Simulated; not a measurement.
# LiNbO3: sliding across a plane, part 4 of 4

Aim: for LiNbO3, slide the crystal rigidly across a (0 0 -1) plane.

DFT PBE, scalar-relativistic, plane waves, PAW.

### 12 Changing settings: basis.precision f64, eigensolver.kind davidson

Input file input.yaml:

```yaml
crystal:
  lattice:
    - [-5.1896854048, 0.0, 0.0]
    - [-2.5948427024, -4.4943993982, 0.0]
    - [-4.1517483238, -1.4981331327, 9.3443622691]
  atoms:
    - { symbol: Li, position: [0.1717624804, 0.359185516, 0.624743452] }
    - { symbol: Li, position: [0.8217624804, 0.859185516, 0.124743452] }
    - { symbol: Li, position: [-0.0032375196, 0.109185516, 0.374743452] }
    - { symbol: Li, position: [0.3467624804, 0.609185516, 0.874743452] }
    - { symbol: Nb, position: [0.438910326, 0.4997896453, 0.2029310642] }
    - { symbol: Nb, position: [0.788910326, 0.9997896453, 0.7029310642] }
    - { symbol: Nb, position: [-0.036089674, 0.2497896453, 0.9529310642] }
    - { symbol: Nb, position: [0.613910326, 0.7497896453, 0.4529310642] }
    - { symbol: O, position: [0.0240230608, 0.626255587, 0.7971101613] }
    - { symbol: O, position: [0.6740230608, 0.126255587, 0.2971101613] }
    - { symbol: O, position: [-0.2233549059, 0.2631561092, 0.7971101613] }
    - { symbol: O, position: [0.4266450941, 0.7631561092, 0.2971101613] }
    - { symbol: O, position: [0.3871225386, 0.0157781425, 0.7971101613] }
    - { symbol: O, position: [0.0371225386, 0.5157781425, 0.2971101613] }
    - { symbol: O, position: [0.4990230608, 0.2657781425, 0.0471101613] }
    - { symbol: O, position: [-0.1509769392, 0.7657781425, 0.5471101613] }
    - { symbol: O, position: [0.2516450941, 0.876255587, 0.0471101613] }
    - { symbol: O, position: [0.6016450941, 0.376255587, 0.5471101613] }
    - { symbol: O, position: [0.8621225386, 0.5131561092, 0.0471101613] }
    - { symbol: O, position: [0.2121225386, 0.0131561092, 0.5471101613] }
basis:
  ecutwfc: 420
  precision: f64
kpoints:
  mp_grid: { grid: [5, 5, 3] }
hamiltonian:
  xc: pbe
scf:
  occupations: { method: gaussian, width: 0.05 }
  eigensolver: { kind: davidson }
output:
  forces: true
  eigenvalues: true
  stress: true
```

Launch:

```
$ dft run input.yaml --threads 2 --pin off --max-ram 5120MiB --backend cpu --events-out ev --progress --plain --runs-dir out
```

Log:

```text
Warning: RAYON_NUM_THREADS=2 ignored (pool sized by the plan → 2); use --threads N
Engine: dft, x86_64-unknown-linux-gnu
Pseudopotentials: kind: paw
Pseudopotential: Li, paw, valence charge 3, recommended cutoff 420 eV (normal), Li.paw
Pseudopotential: Nb, paw, valence charge 13, recommended cutoff 420 eV (normal), Nb.paw
Pseudopotential: O, paw, valence charge 6, recommended cutoff 420 eV (normal), O.paw
Functional definition: PBE
  parameter kappa = 0.804
  parameter beta = 0.06672455060314922
  exchange = pbe_x(kappa = kappa, mu = beta*pi^2/3)
  correlation = pbe_c(beta = beta)
Crystal: 20 atoms, lattice volume = 217.953 Å³
Basis set: ecut = 420 eV, 4257 PW (Γ), exchange–correlation on 72×72×144 points (8 copies of the dense FFT grid, shifted against one another)
Bands: 88, of which v1, the nominal top of the filled ones, is band 68 counted from 1 (67 counted from 0)
Symmetry: 1 space group operations
Space group: P1 (ITA 1), of the structure as read, at distance tolerance 6.0e-5 Å
k-points: 38 of 75 (time reversal used)
Non-local potential: Li, projectors of the file, l = 0: 3, l = 1: 2, l = 2: 1
Non-local potential: Nb, projectors of the file, l = 0: 3, l = 1: 2, l = 2: 2, l = 3: 1
Non-local potential: O, projectors of the file, l = 0: 2, l = 1: 2, l = 2: 1
PAW form: soft (Blöchl's): semilocal exchange-correlation on the pseudo side does not see the compensation charge
PAW one-centre angular grid: Li, 110 points (default); XC on 64 Gauss nodes
PAW one-centre angular grid: Nb, 590 points (default); XC on 64 Gauss nodes
PAW one-centre angular grid: O, 110 points (default); XC on 64 Gauss nodes
Initial density: superposition of atomic densities (neutral atoms: chi_scale 0, normalization atom), corrected by the library's trained network
Initial wavefunctions: pseudopotential atomic-orbital guess
Functional: x = pbe(κ = 0.804, μ = 0.2195149727645171), c = pbe(β = 0.06672455060314922)
SCF iter   1: F=—  HF=-25855.401575 eV  |F-HF|=—  |Δ(HF+E_count)|=         —  Δρ=4.50e-3  dr2=4.37e-2  ethr=1.77e-3  ⟨swp⟩=6.9  Hψ=15165  notcnv=1
preconditioner: auto → Resta (q_TF=auto, 2.522 Å⁻¹)  ε∞=5.7  [insulator: Δε(μ)=2.657 eV  Ē_g=11.342 eV  σ=0.050 eV  W_gap=1.00  n_scr=56 (ndim 8)  ℏωp=24.6 eV  f_vac=0.024  D(μ)=0.00/eV (n_scr^D=0)  ε∞_Penn≈5.7]
SCF iter   2: F=—  HF=-25855.400101 eV  |F-HF|=—  |Δ(HF+E_count)|=   1.47e-3  Δρ=2.51e-3  dr2=7.77e-3  ethr=3.21e-5  ⟨swp⟩=6.3  Hψ=8211  notcnv=0  defer=32
SCF iter   3: F=—  HF=-25855.400207 eV  |F-HF|=—  |Δ(HF+E_count)|=   1.06e-4  Δρ=1.12e-3  dr2=2.78e-3  ethr=5.71e-6  ⟨swp⟩=3.5  Hψ=6299  notcnv=0
automatic band count: iteration 3 solves 76 bands in place of 88: the levels show a gap, and the empty bands left out lie too high to hold charge; the band table lists the bands solved (type scf.n_extra_bands for more)
SCF iter   4: F=—  HF=-25855.400309 eV  |F-HF|=—  |Δ(HF+E_count)|=   1.01e-4  Δρ=3.21e-4  dr2=3.03e-4  ethr=2.04e-6  ⟨swp⟩=3.1  Hψ=6275  notcnv=0
SCF iter   5: F=—  HF=-25855.400307 eV  |F-HF|=—  |Δ(HF+E_count)|=   1.40e-6  Δρ=1.89e-4  dr2=6.96e-5  ethr=2.23e-7  ⟨swp⟩=4.0  Hψ=7109  notcnv=0
SCF iter   6: F=—  HF=-25855.400274 eV  |F-HF|=—  |Δ(HF+E_count)|=   3.30e-5  Δρ=6.29e-5  dr2=7.96e-6  ethr=5.12e-8  ⟨swp⟩=3.2  Hψ=6810  notcnv=0
SCF iter   7: F=—  HF=-25855.400277 eV  |F-HF|=—  |Δ(HF+E_count)|=   2.50e-6  Δρ=2.50e-5  dr2=1.41e-6  ethr=5.85e-9  ⟨swp⟩=3.1  Hψ=6856  notcnv=0
SCF iter   8: F=—  HF=-25855.400277 eV  |F-HF|=—  |Δ(HF+E_count)|=   4.62e-7  Δρ=1.71e-5  dr2=5.95e-7  ethr=1.04e-9  ⟨swp⟩=4.1  Hψ=7440  notcnv=0
iter 9 solved again at ethr=2.75e-11 eV; its pass at ethr=4.38e-10 eV (dr2=3.74e-8 eV) is discarded
SCF iter   9: F=-25855.400277 eV  HF=-25855.400277 eV  |F-HF|=1.32e-8  |Δ(HF+E_count)|=   2.04e-8  Δρ=4.35e-6  dr2=3.74e-8  ethr=2.75e-11  ⟨swp⟩=3.3  Hψ=12731  notcnv=0
SCF 1 converged in 9 iterations: F = -25855.400277 eV  dr2 = 3.74e-8
  Residual-converged pass: ⟨swp⟩=3.0  Hψ=6248  notcnv=0  max |occ|·‖R‖ = 5.6e-6 eV (tolerance 6.7e-6 eV)  dr2=3.88e-8  dr2_onsite=1.42e-9  max |Δocc| = 1.0e-313
SCF converged after 9 iterations
Free energy (F): -25855.400277 eV
Harris-Foulkes:  -25855.400277 eV  (|F-HF|=1.32e-8)
Internal energy: -25855.400277 eV  (E = F + TS)
E sigma→0 (E₀):  -25855.400277 eV
Fermi energy:    8.846811 eV
--- Per-component energies (eV) ---
  E_band       = -1087.917483
  E_kinetic    = 3769.471320
  E_local      = -8805.037551  (includes V_loc(G=0)·N_el)
  E_nonlocal   = 902.801682
  E_hartree    = 2993.866870
  E_xc         = -1634.576924
  E_vxc        = -2041.527445  (∫ρ·V_xc dr)
  E_paw        = -14267.777446  (= ΣΔE_a)
  E_vpaw       = -901.386930  (= ΣTr[D̂ρ^β])
  E_aug_tail   = 0.029419  (compensation charges beyond the density's cutoff)
  E_ewald      = -8814.177648
  E_smearing   = -0.000000  (= −TS)
  E_closure    = -0.000000  (closes the sum)
  Σ components = -25855.400277   (vs F -25855.400277, Δ=0.00e0)
--- Forces (eV/Å), atoms counted from 1 ---
  atom   1  Li    -0.00539190     0.02100867    -0.06865037
  atom   2  Li     0.86816842     0.93221813     1.59691200
  atom   3  Li    -0.03279374     0.01486858    -0.08157846
  atom   4  Li    -0.32334045     0.18431500    -0.02076299
  atom   5  Nb     2.21337379    -0.70512560     0.83250743
  atom   6  Nb     0.18816094    -0.28084319    -0.32492275
  atom   7  Nb     1.57374992     4.94570998    -4.54998590
  atom   8  Nb     0.09301038     0.05353728    -0.22003594
  atom   9  O     -0.19045468     0.68519261    -0.38871326
  atom  10  O     -0.16676698     0.04179936     0.07823938
  atom  11  O     -0.49216032     0.10919030    -0.72519407
  atom  12  O     -0.39554180    -0.09181549     0.10481755
  atom  13  O      0.08165910    -0.44408188    -1.06941974
  atom  14  O      0.02826690    -0.02082470     0.11065795
  atom  15  O     -3.98203051     0.00736927     0.23096850
  atom  16  O     -0.06291282    -0.04193910     0.10990531
  atom  17  O      2.66193383    -1.31971650     0.49830456
  atom  18  O     -0.04156829     0.04389305     0.09932220
  atom  19  O     -2.03268510    -4.14485812     3.73717370
  atom  20  O      0.01732722     0.01011782     0.05046523
  max |Σ_I F_I| component: 1.55e-5 eV/Å
--- Stress (GPa, compression-positive) ---
       -4.437097       4.304656       2.079563
        4.304656       3.013927      -3.694761
        2.079562      -3.694761       9.023113
  P = ⅓ Tr σ = 2.5333 GPa (25.333 kbar)
--- Band table (eV; the first three rows and the last of 38) ---
  k-point 0: bands = ["-47.4788", "-47.2390", "-47.1621", "-47.0799", "-36.1762", "-36.0298", "-35.6679", "-35.5920", "-24.3929", "-23.6257", "-23.5143", "-23.5006", "-23.4454", "-23.3988", "-23.3929", "-23.3836", "-23.3133", "-23.2997", "-23.2712", "-23.1662", "-10.1878", "-9.5437", "-9.2363", "-9.1745", "-9.1010", "-8.9830", "-8.7905", "-8.6879", "-8.4998", "-8.3466", "-8.2615", "-7.9945", "2.0891", "2.4891", "2.5964", "2.8858", "3.0123", "3.2292", "3.3553", "3.4621", "3.6129", "3.7143", "3.7627", "3.8571", "4.0100", "4.3046", "4.4985", "4.6085", "4.6988", "4.8840", "4.9351", "5.1231", "5.2906", "5.5618", "5.5968", "5.8546", "5.9978", "6.1959", "6.2481", "6.4074", "6.4290", "6.5006", "6.5856", "6.7957", "6.9074", "6.9758", "7.2719", "7.5162", "10.5819", "10.7680", "11.0899", "11.2262", "11.2849", "11.4409", "11.5032", "11.6135"]
  k-point 1: bands = ["-47.4788", "-47.2390", "-47.1621", "-47.0799", "-36.1762", "-36.0298", "-35.6679", "-35.5920", "-24.3929", "-23.6258", "-23.5124", "-23.5005", "-23.4513", "-23.3965", "-23.3921", "-23.3836", "-23.3142", "-23.2981", "-23.2693", "-23.1680", "-10.1491", "-9.6477", "-9.2622", "-9.1668", "-9.1041", "-8.8806", "-8.7623", "-8.6995", "-8.4575", "-8.3935", "-8.2588", "-8.0258", "2.0850", "2.5490", "2.6939", "2.8798", "3.0577", "3.1427", "3.1881", "3.2975", "3.5566", "3.7025", "3.9252", "4.0166", "4.1404", "4.2246", "4.4631", "4.4959", "4.6547", "4.8323", "4.9428", "5.1861", "5.4298", "5.5842", "5.6015", "5.9098", "5.9817", "6.1631", "6.2558", "6.3194", "6.4387", "6.5801", "6.6241", "6.7791", "6.8659", "6.8995", "7.3022", "7.4841", "10.6657", "10.8383", "10.9022", "11.1515", "11.2457", "11.4758", "11.6171", "11.7317"]
  k-point 2: bands = ["-47.4787", "-47.2389", "-47.1620", "-47.0799", "-36.1762", "-36.0298", "-35.6679", "-35.5920", "-24.3936", "-23.6298", "-23.5201", "-23.4940", "-23.4466", "-23.4196", "-23.3923", "-23.3653", "-23.3185", "-23.2993", "-23.2637", "-23.1663", "-10.1225", "-9.5058", "-9.3229", "-9.1211", "-9.0619", "-8.9880", "-8.7522", "-8.6376", "-8.5432", "-8.4163", "-8.2677", "-8.0498", "2.1140", "2.4533", "2.6562", "2.7685", "2.9714", "3.1465", "3.2717", "3.4740", "3.5983", "3.7293", "3.8723", "3.9230", "4.0950", "4.2296", "4.3010", "4.5653", "4.7331", "4.8628", "5.1765", "5.2327", "5.4566", "5.6361", "5.6945", "5.8025", "6.0148", "6.1284", "6.2470", "6.3508", "6.4317", "6.4920", "6.6236", "6.7184", "6.7575", "6.9443", "7.2012", "7.4495", "10.5094", "10.7462", "10.9269", "11.1072", "11.2546", "11.4955", "11.5840", "11.6979"]
  k-point 37: bands = ["-47.4786", "-47.2388", "-47.1620", "-47.0800", "-36.1762", "-36.0298", "-35.6680", "-35.5921", "-24.3947", "-23.6353", "-23.5182", "-23.4852", "-23.4694", "-23.4336", "-23.3873", "-23.3595", "-23.3299", "-23.2847", "-23.2554", "-23.1661", "-9.9894", "-9.3835", "-9.2448", "-9.1809", "-9.0651", "-8.9557", "-8.8218", "-8.6435", "-8.5608", "-8.5103", "-8.3241", "-8.0613", "2.1160", "2.4857", "2.5801", "2.7334", "2.9078", "3.0598", "3.1629", "3.2433", "3.5675", "3.7291", "3.9716", "4.0652", "4.1388", "4.3033", "4.5672", "4.6334", "4.8837", "5.0424", "5.1504", "5.3302", "5.4455", "5.5313", "5.6985", "5.7742", "5.9116", "6.0139", "6.1733", "6.2747", "6.3131", "6.3967", "6.5223", "6.6287", "6.7524", "7.0943", "7.2890", "7.3533", "10.1781", "10.6894", "10.8332", "11.1284", "11.2334", "11.5234", "11.6078", "11.6954"]
```

Wall time 39 s (2 threads of Intel Xeon 6975P-C (Granite Rapids), shared host); peak memory 0.79 GiB.

| run | ending | energy change | pressure (GPa) | gap (eV) | force (eV/Å) | cycles | time |
| --- | --- | --- | --- | --- | --- | --- | --- |
| step 11 | converged | 0 | 2.5 | 2.66 | 6.90 | 9 | 17 s |
| variant | converged | 0.0 meV/atom | 2.5 | 2.66 | 6.90 | 9 | 39 s |

Energy and cycle count are those of the reference, so the change (arithmetic precision and solver) left the result and the number of cycles as they were. Cost: 39 s against 17 s.

### 13 At f = 0.500

Input file input.yaml:

```yaml
crystal:
  lattice:
    - [-5.1896854048, 0.0, 0.0]
    - [-2.5948427024, -4.4943993982, 0.0]
    - [-5.1896854048, -1.4981331327, 9.3443622691]
  atoms:
    - { symbol: Li, position: [0.04681379, 0.359185516, 0.624743452] }
    - { symbol: Li, position: [0.79681379, 0.859185516, 0.124743452] }
    - { symbol: Li, position: [-0.07818621, 0.109185516, 0.374743452] }
    - { symbol: Li, position: [0.17181379, 0.609185516, 0.874743452] }
    - { symbol: Nb, position: [0.3983241132, 0.4997896453, 0.2029310642] }
    - { symbol: Nb, position: [0.6483241132, 0.9997896453, 0.7029310642] }
    - { symbol: Nb, position: [-0.2266758868, 0.2497896453, 0.9529310642] }
    - { symbol: Nb, position: [0.5233241132, 0.7497896453, 0.4529310642] }
    - { symbol: O, position: [-0.1353989714, 0.626255587, 0.7971101613] }
    - { symbol: O, position: [0.6146010286, 0.126255587, 0.2971101613] }
    - { symbol: O, position: [-0.3827769382, 0.2631561092, 0.7971101613] }
    - { symbol: O, position: [0.3672230618, 0.7631561092, 0.2971101613] }
    - { symbol: O, position: [0.2277005064, 0.0157781425, 0.7971101613] }
    - { symbol: O, position: [-0.0222994936, 0.5157781425, 0.2971101613] }
    - { symbol: O, position: [0.4896010285, 0.2657781425, 0.0471101613] }
    - { symbol: O, position: [-0.2603989714, 0.7657781425, 0.5471101613] }
    - { symbol: O, position: [0.2422230618, 0.876255587, 0.0471101613] }
    - { symbol: O, position: [0.4922230619, 0.376255587, 0.5471101613] }
    - { symbol: O, position: [0.8527005064, 0.5131561092, 0.0471101613] }
    - { symbol: O, position: [0.1027005064, 0.0131561092, 0.5471101613] }
basis:
  ecutwfc: 420
kpoints:
  mp_grid: { grid: [5, 5, 3] }
hamiltonian:
  xc: pbe
scf:
  occupations: { method: gaussian, width: 0.05 }
output:
  forces: true
  stress: true
  eigenvalues: true
```

Launch:

```
$ dft run input.yaml --threads 2 --pin off --max-ram 5120MiB --backend cpu --events-out ev --progress --plain --runs-dir out
```

Log, shortened:

```text
[...]
SCF converged after 12 iterations
Free energy (F): -25843.160048 eV
[...]
E sigma→0 (E₀):  -25843.160048 eV
Fermi energy:    8.924850 eV
[...]
--- Forces (eV/Å), atoms counted from 1 ---
  atom   1  Li    -0.04232169     0.00686905    -0.00959749
  atom   2  Li    -0.39823950     3.03445615     3.10427181
  atom   3  Li     0.02970952     0.01282653    -0.08286995
[...]
  atom   5  Nb    -1.58052979    -6.32265008     1.94326058
  atom   6  Nb     0.93235251     0.46725535     0.18921550
  atom   7  Nb   -44.46871183     6.04775793   -43.24208863
  atom   8  Nb    -0.05104800     0.11662445    -0.11658071
[...]
--- Stress (GPa, compression-positive) ---
       21.173607      -6.586438      26.247357
       -6.586437       4.498935      -8.962328
       26.247356      -8.962329      33.153914
  P = ⅓ Tr σ = 19.6088 GPa (196.088 kbar)
--- Band table (eV; the first three rows and the last of 38) ---
[...]
```

Run time: 20 s. Hardware: 2 threads of Intel Xeon 6975P-C (Granite Rapids), shared host; peak memory 0.88 GiB.

### 14 f = 0.900

Input file input.yaml:

```yaml
crystal:
  lattice:
    - [-5.1896854048, 0.0, 0.0]
    - [-2.5948427024, -4.4943993982, 0.0]
    - [-7.2655595667, -1.4981331327, 9.3443622691]
  atoms:
    - { symbol: Li, position: [-0.2030835908, 0.359185516, 0.624743452] }
    - { symbol: Li, position: [0.7469164092, 0.859185516, 0.124743452] }
    - { symbol: Li, position: [-0.2280835908, 0.109185516, 0.374743452] }
    - { symbol: Li, position: [-0.1780835908, 0.609185516, 0.874743452] }
    - { symbol: Nb, position: [0.3171516875, 0.4997896453, 0.2029310642] }
    - { symbol: Nb, position: [0.3671516875, 0.9997896453, 0.7029310642] }
    - { symbol: Nb, position: [-0.6078483125, 0.2497896453, 0.9529310642] }
    - { symbol: Nb, position: [0.3421516875, 0.7497896453, 0.4529310642] }
    - { symbol: O, position: [-0.454243036, 0.626255587, 0.7971101613] }
    - { symbol: O, position: [0.495756964, 0.126255587, 0.2971101613] }
    - { symbol: O, position: [-0.7016210027, 0.2631561092, 0.7971101613] }
    - { symbol: O, position: [0.2483789973, 0.7631561092, 0.2971101613] }
    - { symbol: O, position: [-0.0911435582, 0.0157781425, 0.7971101613] }
    - { symbol: O, position: [-0.1411435582, 0.5157781425, 0.2971101613] }
    - { symbol: O, position: [0.470756964, 0.2657781425, 0.0471101613] }
    - { symbol: O, position: [-0.479243036, 0.7657781425, 0.5471101613] }
    - { symbol: O, position: [0.2233789973, 0.876255587, 0.0471101613] }
    - { symbol: O, position: [0.2733789973, 0.376255587, 0.5471101613] }
    - { symbol: O, position: [0.8338564418, 0.5131561092, 0.0471101613] }
    - { symbol: O, position: [-0.1161435582, 0.0131561092, 0.5471101613] }
basis:
  ecutwfc: 420
kpoints:
  mp_grid: { grid: [5, 5, 3] }
hamiltonian:
  xc: pbe
scf:
  occupations: { method: gaussian, width: 0.05 }
output:
  forces: true
  stress: true
  eigenvalues: true
```

Launch:

```
$ dft run input.yaml --threads 2 --pin off --max-ram 5120MiB --backend cpu --events-out ev --progress --plain --runs-dir out
```

Log, shortened:

```text
Warning: RAYON_NUM_THREADS=2 ignored (pool sized by the plan → 2); use --threads N
[...]
[... 5 set-up lines as earlier in the session ...]
[...]
Crystal: 20 atoms, lattice volume = 217.953 Å³
[...]
  atom   5  Nb    -2.29682994    -2.75138682     0.22625740
  atom   6  Nb    -0.80960239    -0.81192653     0.00092242
  atom   7  Nb    25.14180922     4.53314902   -16.26070335
  atom   8  Nb     0.00213730     0.01352448    -0.02157986
[...]
--- Stress (GPa, compression-positive) ---
       16.410814       3.671099     -20.409869
        3.671099      -1.152470      -3.884442
      -20.409869      -3.884441      11.620866
  P = ⅓ Tr σ = 8.9597 GPa (89.597 kbar)
--- Band table (eV; the first three rows and the last of 38) ---
[...]
```

Run time: 19 s. Hardware: 2 threads of Intel Xeon 6975P-C (Granite Rapids), shared host; peak memory 0.89 GiB.

### 15 All points together

All points in order; energies are free energies above the reference cell:

| f | γ (mJ/m²) | shear traction (GPa) | gap on the mesh (eV) |
| --- | --- | --- | --- |
| 0.000 | 0 | 0.0 | 3.54 |
| 0.100 | 1435 | 39.5 | 2.62 |
| 0.200 | 2724 | 4.7 | 2.55 |
| 0.300 | 2447 | -5.4 | 2.66 |
| 0.400 | 3221 | 49.9 | 1.89 |
| 0.500 | 10855 | 300.5 | 1.34 |
| 0.800 | 25021 | -692.5 | 1.03 |
| 0.900 | 3777 | -182.3 | 2.36 |

### 16 Summary of results

The summary covers parts 1 to 4.

```
                                                                                                                                                        quantity                                                                                                  value
                                                                                                                                    highest fault energy sampled                                                                               25021 mJ/m² at f = 0.800
                                                                                                                                  largest shear traction sampled                                                                                              692.5 GPa
                                                                                                      step 5, run with lower_state_search light (against step 4)                                                                                           0.0 meV/atom
                                                                                                         step 7, run with dr2_threshold 1.0e-06 (against step 6)                                                                                           0.0 meV/atom
step 9, run with hubbard.sites [{species: Nb, l: d, u_eff: 6.0}], hubbard.double_counting fll, dr2_threshold 1.0e-08, eigensolver.kind davidson (against step 8)  +1.26 eV/atom; the pressure goes from 47.4 to 48.8 GPa; the gap on the mesh goes from 1.03 to 1.90 eV
                                                                              step 12, run with basis.precision f64, eigensolver.kind davidson (against step 11)                                                                                           0.0 meV/atom
```

In words: Of the points run, the one at f = 0.800 is highest, 25021 mJ/m². A dip at f = 0.300 (2447 mJ/m²) marks a possible metastable fault. The values are for rigid blocks: relaxation normal to the plane would bring them down. The gap on the mesh stays between 1.03 and 3.54 eV. Where forces pass 15 eV/Å atoms stand far too close, the PAW spheres overlap strongly and those numbers are rough.
